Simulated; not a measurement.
**Ba2YReO6 (Fm-3m): cell relaxations under several functionals from a Python script**

Wanted for Ba2YReO6 (Fm-3m): cell relaxations under several functionals.

Program: an electronic-structure code, driven from Python. The levels of theory stand in the script. These are calculated values, not measurements.

### 1 The system

The structure is cubic, space group Fm-3m (No. 225). Conventional cell: a = 8.274 Å, b = 8.274 Å, c = 8.274 Å, α = 90.00°, β = 90.00°, γ = 90.00°. Ba (site symmetry -43m) has 12 O at 2.93 Å in its first shell of neighbours. Around Y (site symmetry m-3m) lie 6 O at 2.07 Å. Around Re (site symmetry m-3m) lie 6 O at 2.07 Å. O (site symmetry 4mm) is surrounded by 1 Y at 2.07 Å and 1 Re at 2.07 Å and 4 Ba at 2.93 Å.

The script reads ba2yreo6.cif:

```cif
data_Ba2YReO6
_cell_length_a 5.850602
_cell_length_b 5.850602
_cell_length_c 5.850602
_cell_angle_alpha 60.00000
_cell_angle_beta 60.00000
_cell_angle_gamma 60.00000
_symmetry_space_group_name_H-M 'P 1'
_symmetry_Int_Tables_number 1
loop_
_symmetry_equiv_pos_as_xyz
'x, y, z'
loop_
_atom_site_label
_atom_site_type_symbol
_atom_site_fract_x
_atom_site_fract_y
_atom_site_fract_z
Ba1 Ba    0.250000    0.250000    0.250000
Ba2 Ba    0.750000    0.750000    0.750000
Y3 Y    0.500000    0.500000    0.500000
Re4 Re    0.000000    0.000000    0.000000
O5 O    0.750000    0.250000    0.250000
O6 O    0.250000    0.750000    0.250000
O7 O    0.250000    0.750000    0.750000
O8 O    0.750000    0.250000    0.750000
O9 O    0.250000    0.250000    0.750000
O10 O    0.750000    0.750000    0.250000
```

### 2 The code

lattice_ba2yreo6.py reads:

```python
"""How the lattice of Ba2YReO6 depends on the functional."""

import dft as az
from ase.io import read
import numpy as np

def edges_and_angles(cell):
    cell = np.asarray(cell)
    a, b, c = np.linalg.norm(cell, axis=1)
    cosines = cell[1] @ cell[2] / (b * c), cell[0] @ cell[2] / (a * c), cell[0] @ cell[1] / (a * b)
    return (a, b, c, *np.degrees(np.arccos(cosines)))

atoms = read("ba2yreo6.cif")
crystal = az.Crystal.from_ase(atoms)

model = crystal.calculation()
model = model.kpoints(length=23).basis(24 * az.Ha)
model = model.occupations(az.OccupationsMethod.METHFESSEL_PAXTON, width=0.1)
model = model.relax(cell=True)

levels = [("lda", "none"), ("blyp", "d3bj"), ("pbesol", "d3bj")]
print("level            a       b       c    alpha   beta  gamma  V/atom  steps")
for name, dispersion in levels:
    seen = []
    run = model.functional(name, dispersion=dispersion).session().plan()
    res = run.execute(on_event=lambda e: seen.append(e) if e["event"] == "relax_step" else None)
    cell = res.lattice.cell_ang
    label = name if dispersion == "none" else f"{name}+{dispersion}"
    print("{:13s} {:7.4f} {:7.4f} {:7.4f} {:6.2f} {:6.2f} {:6.2f}".format(label, *edges_and_angles(cell)), f"{abs(np.linalg.det(cell)) / len(res.lattice.sites):7.3f} {len(seen):5d}")
```

### 3 The run

On the command line:

```sh
python lattice_ba2yreo6.py
```

The log of the run:

```text
level            a       b       c    alpha   beta  gamma  V/atom  steps
lda            5.8274  5.8274  5.8274  60.00  60.00  60.00  13.993     6
blyp+d3bj      5.9395  5.9395  5.9395  60.00  60.00  60.00  14.816     6
pbesol+d3bj    5.8420  5.8420  5.8420  60.00  60.00  60.00  14.098     6
```

Wall time 2.7 min (1 thread of Arm Neoverse V1, shared host); peak memory 0.74 GiB.

### 4 The runs side by side

The 3 runs, in the order started:

```tsv
run	functional	dispersion	energy (eV/atom)	final volume (Å³/atom)	SCF cycles in all	CPU time (s)
1	lda	none	-2925.6867	13.99	35	52
2	blyp	d3bj	-3012.4668	14.82	36	56
3	pbesol	d3bj	-2963.7238	14.10	35	54
```

Energies are free energies F = E - TS of the smeared occupations. Totals under unlike functionals or potentials can't be compared directly.

### 5 How the relaxation of run 1 went

Relaxation path:

```csv
step,energy from step 1 (eV/cell),largest force component (eV/Å),pressure (GPa),volume (Å³)
1,0.0000,3.7805,-3.09,141.61
2,-1.8168,0.6522,3.69,137.91
3,-1.8672,0.1487,-2.01,141.45
4,-1.8783,0.0144,-0.06,139.96
5,-1.8783,0.0002,0.00,139.93
6,-1.8783,0.0002,0.00,139.93
```

Step 1 is the start. Step 6 repeats the geometry before it on a plane-wave basis chosen anew for that cell, so its energy need not be comparable with the rows above.

Lengths and angles in the start's conventional setting:

|  | before | after | change |
| --- | --- | --- | --- |
| a (Å) | 8.274 | 8.241 | -0.4 % |
| b (Å) | 8.274 | 8.241 | -0.4 % |
| c (Å) | 8.274 | 8.241 | -0.4 % |
| volume (Å³/atom) | 14.16 | 13.99 | -1.2 % |
| shortest distance (Å) | 2.069 | 1.931 | -6.6 % |
| space group (0.01 Å) | Fm-3m | Fm-3m | same |

Forces and stress were held to the start's 48 operations: a distortion of lower symmetry was not tested.

### 6 Path of the relaxation of run 3

Step by step:

| step | energy from step 1 (eV/cell) | largest force component (eV/Å) | pressure (GPa) | volume (Å³) |
| --- | --- | --- | --- | --- |
| 1 | 0.0000 | 3.7512 | -1.75 | 141.61 |
| 2 | -1.7517 | 0.6402 | 2.88 | 139.50 |
| 3 | -1.7974 | 0.1248 | -1.60 | 142.23 |
| 4 | -1.8048 | 0.0102 | -0.05 | 141.01 |
| 5 | -1.8048 | 0.0001 | 0.00 | 140.98 |
| 6 | -1.8048 | 0.0001 | 0.00 | 140.98 |

Step 1 is the start. Step 6 repeats the geometry before it on a plane-wave basis chosen anew for that cell, so its energy need not be comparable with the rows above.

Lengths and angles in the start's conventional setting:

|  | before | after | change |
| --- | --- | --- | --- |
| a (Å) | 8.274 | 8.262 | -0.1 % |
| b (Å) | 8.274 | 8.262 | -0.1 % |
| c (Å) | 8.274 | 8.262 | -0.1 % |
| volume (Å³/atom) | 14.16 | 14.10 | -0.4 % |
| shortest distance (Å) | 2.069 | 1.938 | -6.3 % |
| space group (0.01 Å) | Fm-3m | Fm-3m | same |

The run keeps the 48 symmetry operations of the start, so it could not have lowered the symmetry.

### 7 Outcome

```
      quantity                                     value
 runs compared                                         3
relaxed volume  13.99 (lda) to 14.82 Å³/atom (blyp d3bj)
```

In words: From smallest to largest: LDA (13.99 Å³ an atom, -1.2 % against the start), PBEsol+D3BJ (14.10 Å³ an atom, -0.4 % against the start) and BLYP+D3BJ (14.82 Å³ an atom, +4.6 % against the start). The spread is 5.9 % in volume. In run 1, the volume shrank by 1.2 % over 4 moves, and the space group stayed Fm-3m. In run 3, over 4 moves the cell shrank by 0.4 % in volume, and the space group stayed Fm-3m. Reading the output:
- The run is spin-unpolarised.
- BLYP and dispersion corrections can be off by several per cent in the lattices of metals, and by several GPa in the pressure at a fixed cell.
- The mesh is modest for a metal, so energies can be off by several to tens of meV an atom and pressures by half a GPa or more; differences at equal mesh fare better.
- Edges and angles that the script prints are those of the cell as typed, here a primitive one.
- Spin-orbit coupling, which matters for elements this heavy, is left out.
